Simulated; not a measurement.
# CH4GeOS: a spread of methods and bases

Aim: run CH4GeOS under a spread of inputs, and see what each costs and gives.

The runs use an electronic-structure code, Gaussian basis; the settings change from run to run.

### Step 1. The geometry

The geometry comes from an earlier relaxation with PBE0-D4 in a triple-zeta def2 set; it is a stationary point, not always the lowest conformer.

SMILES `C[S][Ge][OH]`, 8 atoms, charge 0, spin multiplicity 1.

Atoms are counted from 1 here; the program's logs count them from 0.

Bond lengths: C1–S2 1.811 Å, C1–H5 1.091 Å, C1–H6 1.089 Å, C1–H7 1.091 Å, S2–Ge3 2.254 Å, Ge3–O4 1.787 Å, O4–H8 0.961 Å. Angles: S2–C1–H5 111.3°, S2–C1–H6 107.3°, S2–C1–H7 111.3°, H5–C1–H6 108.2°, H5–C1–H7 110.4°, H6–C1–H7 108.2°, C1–S2–Ge3 106.5°, S2–Ge3–O4 101.6°, Ge3–O4–H8 117.2°.

Geometry (Å):

```
C    -0.64875    0.80821   -0.23381
S     1.04055    1.18495    0.29855
Ge    2.05457   -0.79479    0.66110
O     0.74700   -1.94727    0.26603
H    -0.65392    0.23893   -1.16472
H    -1.15179    1.75773   -0.41373
H    -1.19919    0.27323    0.54175
H    -0.09637   -1.57808   -0.01087
```

### Step 2. r2SCANh/cc-pVDZ

This run has charge +1, multiplicity 2, D4 dispersion.

Contents of in.yaml:

```yaml
crystal:
  periodic: [false, false, false]
  atoms:
    - {symbol: C, position_ang: [-0.648755, 0.808213, -0.233806]}
    - {symbol: S, position_ang: [1.040551, 1.184952, 0.298548]}
    - {symbol: Ge, position_ang: [2.054568, -0.794794, 0.661104]}
    - {symbol: O, position_ang: [0.747004, -1.947272, 0.266027]}
    - {symbol: H, position_ang: [-0.653919, 0.238926, -1.164718]}
    - {symbol: H, position_ang: [-1.151795, 1.757729, -0.413732]}
    - {symbol: H, position_ang: [-1.199189, 0.273229, 0.541751]}
    - {symbol: H, position_ang: [-0.096367, -1.578084, -0.010875]}
basis:
  gaussian: {orbitals: cc-pVDZ}
total_charge: 1
magnetization: {spin_polarized: true, initial_magnetization: 1}
hamiltonian: {xc: {name: r2SCANh}, dispersion: d4}
```

Command:

```sh
$ dft run in.yaml --threads 4 --pin off --events-out ev --progress --plain --max-ram 10444MiB
```

The program printed:

```text
Functional definition: r2SCANh
  name "r2SCANh"
  cite "Bursch, Neugebauer, Ehlert & Grimme, J. Chem. Phys. 156, 134105 (2022) doi:10.1063/5.0086040"
  cite "Furness, Kaplan, Ning, Perdew & Sun, J. Phys. Chem. Lett. 11, 8208 (2020) doi:10.1021/acs.jpclett.0c02405"
  cite "Furness, Kaplan, Ning, Perdew & Sun, J. Phys. Chem. Lett. 11, 9248 (2020) doi:10.1021/acs.jpclett.0c03077"
  parent r2scan
  parameter a = 0.1
  parameter k0 = 0.174
  parameter k1 = 0.065
  parameter a1 = 4.9479
  exchange = (1 - a)*r2scan_x(k0 = k0, k1 = k1, a1 = a1) + a*exact_x
  correlation = r2scan_c
952 factors; integrals over basis functions are off by at most 1.1e-3 eV
mean field evaluation 1: about -70473.9766 eV, gradient 6.2e1 eV
mean field evaluation 2: about -70340.7431 eV, gradient 1.5e2 eV
mean field evaluation 4: about -70486.3631 eV, gradient 2.4e1 eV
mean field evaluation 8: about -70490.9542 eV, gradient 1.1e0 eV
mean field evaluation 16: about -70491.0121 eV, gradient 6.2e-3 eV
mean field evaluation 32: about -70491.0122 eV, gradient 1.2e-3 eV
mean field evaluation 64: about -70491.0112 eV, gradient 5.8e-2 eV
mean field evaluation 96: about -70491.0121 eV, gradient 1.4e-2 eV
mean field -70491.01215086 eV, -2590.4969160199 hartree, gradient 2.3e-6 eV, S^2 0.762493; 3 other end points of the search recorded, 0 dependent functions left out
reference -70491.01216028 eV, -2590.4969163663 hartree; 33, 32 occupied and 60, 61 virtual orbitals, 952 factors
Total energy: -70491.05484122 eV, -2590.4984848619 hartree
```

Wall time 25 s (4 threads of Arm Neoverse V2, shared host); peak memory 0.47 GiB.

⟨S²⟩ 0.762.

### Step 3. PBE-QIDH/cc-pVDZ

This run has charge +1, multiplicity 2, atoms shaken by 0.03 Å, high accuracy.

Contents of in.yaml:

```yaml
crystal:
  periodic: [false, false, false]
  atoms:
    - {symbol: C, position_ang: [-0.654711, 0.777939, -0.220099]}
    - {symbol: S, position_ang: [1.018297, 1.159052, 0.305607]}
    - {symbol: Ge, position_ang: [2.054994, -0.778356, 0.670153]}
    - {symbol: O, position_ang: [0.737884, -1.978369, 0.274679]}
    - {symbol: H, position_ang: [-0.693986, 0.178439, -1.155140]}
    - {symbol: H, position_ang: [-1.180195, 1.795587, -0.431791]}
    - {symbol: H, position_ang: [-1.211155, 0.290422, 0.585810]}
    - {symbol: H, position_ang: [-0.113544, -1.574587, 0.000298]}
basis:
  gaussian: {orbitals: cc-pVDZ}
total_charge: 1
magnetization: {spin_polarized: true, initial_magnetization: 1}
hamiltonian: {xc: {name: PBE-QIDH}}
accuracy: high
output: {forces: true}
```

The command is unchanged.

The program printed, cut to the lines that bear on the results:

```text
Functional definition: PBE-QIDH
  name "PBE-QIDH"
  cite "Brémond, Sancho-García, Pérez-Jiménez & Adamo, J. Chem. Phys. 141, 031101 (2014) doi:10.1063/1.4890314"
  cite "Perdew, Burke & Ernzerhof, Phys. Rev. Lett. 77, 3865 (1996) doi:10.1103/PhysRevLett.77.3865"
[...]
2143 factors; integrals over basis functions are off by at most 4.4e-9 eV
[...]
mean field -70459.45536953 eV, -2589.3372256959 hartree, gradient 5.2e-8 eV, S^2 0.774885; 5 other end points of the search recorded, 0 dependent functions left out
16 core orbitals not correlated: weight in the atoms' cores, before any rotation towards them, 1.000 or more for the frozen orbitals, at most 0.000 for the correlated occupied ones
reference -70459.45537046 eV, -2589.3372257302 hartree; 17, 16 occupied and 60, 61 virtual orbitals, 2143 factors
second order -17.17240213 eV of doubles, -0.00000000 eV of singles
[...]
Total energy: -70465.17950450 eV, -2589.5475837764 hartree
Atom 0 at    -0.654711     0.777939    -0.220099 Å, force    -1.102058     0.530865    -0.684058 eV/Å
Atom 1 at     1.018297     1.159052     0.305607 Å, force     0.583135     1.049931     0.061556 eV/Å
Atom 2 at     2.054994    -0.778356     0.670153 Å, force    -2.659530    -1.370539    -0.812116 eV/Å
Atom 3 at     0.737884    -1.978369     0.274679 Å, force     1.374023     1.144530     0.414369 eV/Å
Atom 4 at    -0.693986     0.178439    -1.155140 Å, force     0.110837     0.401946     0.366935 eV/Å
Atom 5 at    -1.180195     1.795587    -0.431791 Å, force     1.134919    -1.459004     0.383612 eV/Å
Atom 6 at    -1.211155     0.290422     0.585810 Å, force    -0.089016     0.040281     0.057886 eV/Å
Atom 7 at    -0.113544    -1.574587     0.000298 Å, force     0.647690    -0.338011     0.211814 eV/Å
Dipole moment:    -0.164493     0.208409    -0.055541 e Å
```

Run time: 40 s. Hardware: 4 threads of Arm Neoverse V2, shared host; peak memory 0.85 GiB.

Largest force 3.100 eV/Å, ⟨S²⟩ 0.775.

### Step 4. RPBE/def2-TZVPP

Options: atoms shaken by 0.08 Å, a point charge of -1.00 e beside it, relativity set to none.

Contents of in.yaml:

```yaml
crystal:
  periodic: [false, false, false]
  atoms:
    - {symbol: C, position_ang: [-0.754652, 0.919963, -0.273153]}
    - {symbol: S, position_ang: [1.000795, 1.178071, 0.387917]}
    - {symbol: Ge, position_ang: [2.027779, -0.851086, 0.709050]}
    - {symbol: O, position_ang: [0.807210, -1.785961, 0.302193]}
    - {symbol: H, position_ang: [-0.736695, 0.305109, -1.148975]}
    - {symbol: H, position_ang: [-1.178425, 1.929673, -0.446020]}
    - {symbol: H, position_ang: [-1.177495, 0.345679, 0.528275]}
    - {symbol: H, position_ang: [-0.039001, -1.457757, 0.082849]}
basis:
  gaussian: {orbitals: def2-TZVPP, point_charges: [{charge: -1.00, position_ang: [5.251, -0.721, 0.231]}]}
hamiltonian: {xc: {name: RPBE}, pseudopotentials: {relativity: none}}
```

The command is unchanged.

The program printed:

```text
Functional definition: RPBE
  name "RPBE"
  cite "Hammer, Hansen & Nørskov, Phys. Rev. B 59, 7413 (1999) doi:10.1103/PhysRevB.59.7413"
  cite "Perdew, Burke & Ernzerhof, Phys. Rev. Lett. 77, 3865 (1996) doi:10.1103/PhysRevLett.77.3865"
  parameter kappa = 0.804
  parameter beta = 0.06672455060314922
  exchange = rpbe_x(kappa = kappa, mu = beta*pi^2/3)
  correlation = pbe_c(beta = beta)
1209 factors; their error is unknown
mean field evaluation 1: about -70486.0541 eV, gradient 8.9e1 eV
mean field evaluation 2: about -70410.1851 eV, gradient 1.9e2 eV
mean field evaluation 4: about -70499.9671 eV, gradient 2.5e1 eV
mean field evaluation 8: about -70501.4854 eV, gradient 1.6e-1 eV
mean field evaluation 16: about -70501.4591 eV, gradient 5.6e-4 eV
mean field -70501.45914800 eV, -2590.8808360835 hartree, gradient 4.0e-5 eV, S^2 0.000000; 0 other end points of the search recorded, 0 dependent functions left out
reference -70501.45918348 eV, -2590.8808373874 hartree; 33, 33 occupied and 175, 175 virtual orbitals, 1209 factors
Total energy: -70501.45918348 eV, -2590.8808373874 hartree
```

Run time: 1.9 s. Hardware: 4 threads of Arm Neoverse V2, shared host; peak memory 0.26 GiB.

### Step 5. PBE-QIDH/aug-cc-pVDZ

Contents of in.yaml:

```yaml
crystal:
  periodic: [false, false, false]
  atoms:
    - {symbol: C, position_ang: [-0.648755, 0.808213, -0.233806]}
    - {symbol: S, position_ang: [1.040551, 1.184952, 0.298548]}
    - {symbol: Ge, position_ang: [2.054568, -0.794794, 0.661104]}
    - {symbol: O, position_ang: [0.747004, -1.947272, 0.266027]}
    - {symbol: H, position_ang: [-0.653919, 0.238926, -1.164718]}
    - {symbol: H, position_ang: [-1.151795, 1.757729, -0.413732]}
    - {symbol: H, position_ang: [-1.199189, 0.273229, 0.541751]}
    - {symbol: H, position_ang: [-0.096367, -1.578084, -0.010875]}
basis:
  gaussian: {orbitals: aug-cc-pVDZ}
hamiltonian: {xc: {name: PBE-QIDH}}
output: {forces: true}
```

Same command.

The program printed, cut to the lines that bear on the results:

```text
Functional definition: PBE-QIDH
  name "PBE-QIDH"
  cite "Brémond, Sancho-García, Pérez-Jiménez & Adamo, J. Chem. Phys. 141, 031101 (2014) doi:10.1063/1.4890314"
  cite "Perdew, Burke & Ernzerhof, Phys. Rev. Lett. 77, 3865 (1996) doi:10.1103/PhysRevLett.77.3865"
[...]
1481 factors; integrals over basis functions are off by at most 1.0e-3 eV
[...]
mean field -70469.23837440 eV, -2589.6967444940 hartree, gradient 2.0e-6 eV, S^2 0.000000; 0 other end points of the search recorded, 0 dependent functions left out
16 core orbitals not correlated: weight in the atoms' cores, before any rotation towards them, 1.000 or more for the frozen orbitals, at most 0.000 for the correlated occupied ones
reference -70469.23839423 eV, -2589.6967452226 hartree; 17, 17 occupied and 112, 112 virtual orbitals, 1481 factors
second order -18.82931258 eV of doubles, -0.00000000 eV of singles
[...]
Total energy: -70475.51483176 eV, -2589.9274000474 hartree
Atom 0 at    -0.648755     0.808213    -0.233806 Å, force    -0.076835    -0.049828    -0.023873 eV/Å
Atom 1 at     1.040551     1.184952     0.298548 Å, force     0.162114     0.095872     0.049548 eV/Å
Atom 2 at     2.054568    -0.794794     0.661104 Å, force     0.220919     0.133226     0.068184 eV/Å
Atom 3 at     0.747004    -1.947272     0.266027 Å, force    -0.267479    -0.147744    -0.082888 eV/Å
Atom 4 at    -0.653919     0.238926    -1.164718 Å, force     0.012529    -0.064133    -0.112062 eV/Å
Atom 5 at    -1.151795     1.757729    -0.413732 Å, force    -0.050961     0.109006    -0.018169 eV/Å
Atom 6 at    -1.199189     0.273229     0.541751 Å, force    -0.056145    -0.059854     0.100835 eV/Å
Atom 7 at    -0.096367    -1.578084    -0.010875 Å, force     0.055857    -0.016545     0.018425 eV/Å
Dipole moment:    -0.357180     0.076470    -0.115703 e Å
```

Wall time 9 s (4 threads of Arm Neoverse V2, shared host); peak memory 0.56 GiB.

Largest force 0.317 eV/Å, dipole 1.84 D.

### Step 6. wB97X-V/cc-pVTZ

Options: charge -1, multiplicity 2.

in.yaml: that of step 5 with these lines changed.

```diff
@@ -12,4 +12,6 @@
 basis:
-  gaussian: {orbitals: aug-cc-pVDZ}
-hamiltonian: {xc: {name: PBE-QIDH}}
+  gaussian: {orbitals: cc-pVTZ}
+total_charge: -1
+magnetization: {spin_polarized: true, initial_magnetization: 1}
+hamiltonian: {xc: {name: wB97X-V}}
 output: {forces: true}
```

The command is unchanged.

The program printed, cut to the lines that bear on the results:

```text
Functional definition: wB97X-V
  name "wB97X-V"
  cite "Mardirossian & Head-Gordon, Phys. Chem. Chem. Phys. 16, 9904 (2014) doi:10.1039/C3CP54374A"
  cite "Becke, J. Chem. Phys. 107, 8554 (1997) doi:10.1063/1.475007"
  cite "Vydrov & Van Voorhis, J. Chem. Phys. 133, 244103 (2010) doi:10.1063/1.3521275"
[...]
      + integral(e_c_pw_opposite_spin*poly(b97_u_opposite, cos0, cos1)) + vv10(b, c)
1262 factors; their error is unknown
265 factors; integrals over basis functions are off by at most 7.4e-6 eV
[...]
mean field -70498.94804072 eV, -2590.7885545932 hartree, gradient 8.2e-6 eV, S^2 0.755600; 0 other end points of the search recorded, 0 dependent functions left out
[...]
reference -70498.94803983 eV, -2590.7885545604 hartree; 34, 33 occupied and 159, 160 virtual orbitals, 1262 factors
Total energy: -70498.94803983 eV, -2590.7885545604 hartree
Atom 0 at    -0.648755     0.808213    -0.233806 Å, force     0.131804     0.209420     0.037580 eV/Å
Atom 1 at     1.040551     1.184952     0.298548 Å, force    -0.667413     1.372251    -0.240179 eV/Å
Atom 2 at     2.054568    -0.794794     0.661104 Å, force     2.156502    -0.299473     0.694497 eV/Å
Atom 3 at     0.747004    -1.947272     0.266027 Å, force    -1.563176    -1.075584    -0.478112 eV/Å
Atom 4 at    -0.653919     0.238926    -1.164718 Å, force    -0.054972    -0.122576    -0.054667 eV/Å
Atom 5 at    -1.151795     1.757729    -0.413732 Å, force    -0.134569     0.050080    -0.043636 eV/Å
Atom 6 at    -1.199189     0.273229     0.541751 Å, force    -0.078639    -0.121201     0.016992 eV/Å
Atom 7 at    -0.096367    -1.578084    -0.010875 Å, force     0.210463    -0.012916     0.067525 eV/Å
Dipole moment:    -0.724212     0.204164    -0.235409 e Å
```

Wall time 14 s (4 threads of Arm Neoverse V2, shared host); peak memory 0.96 GiB.

Largest force 2.285 eV/Å, ⟨S²⟩ 0.756.

(Part 1 of 2 ends here.)
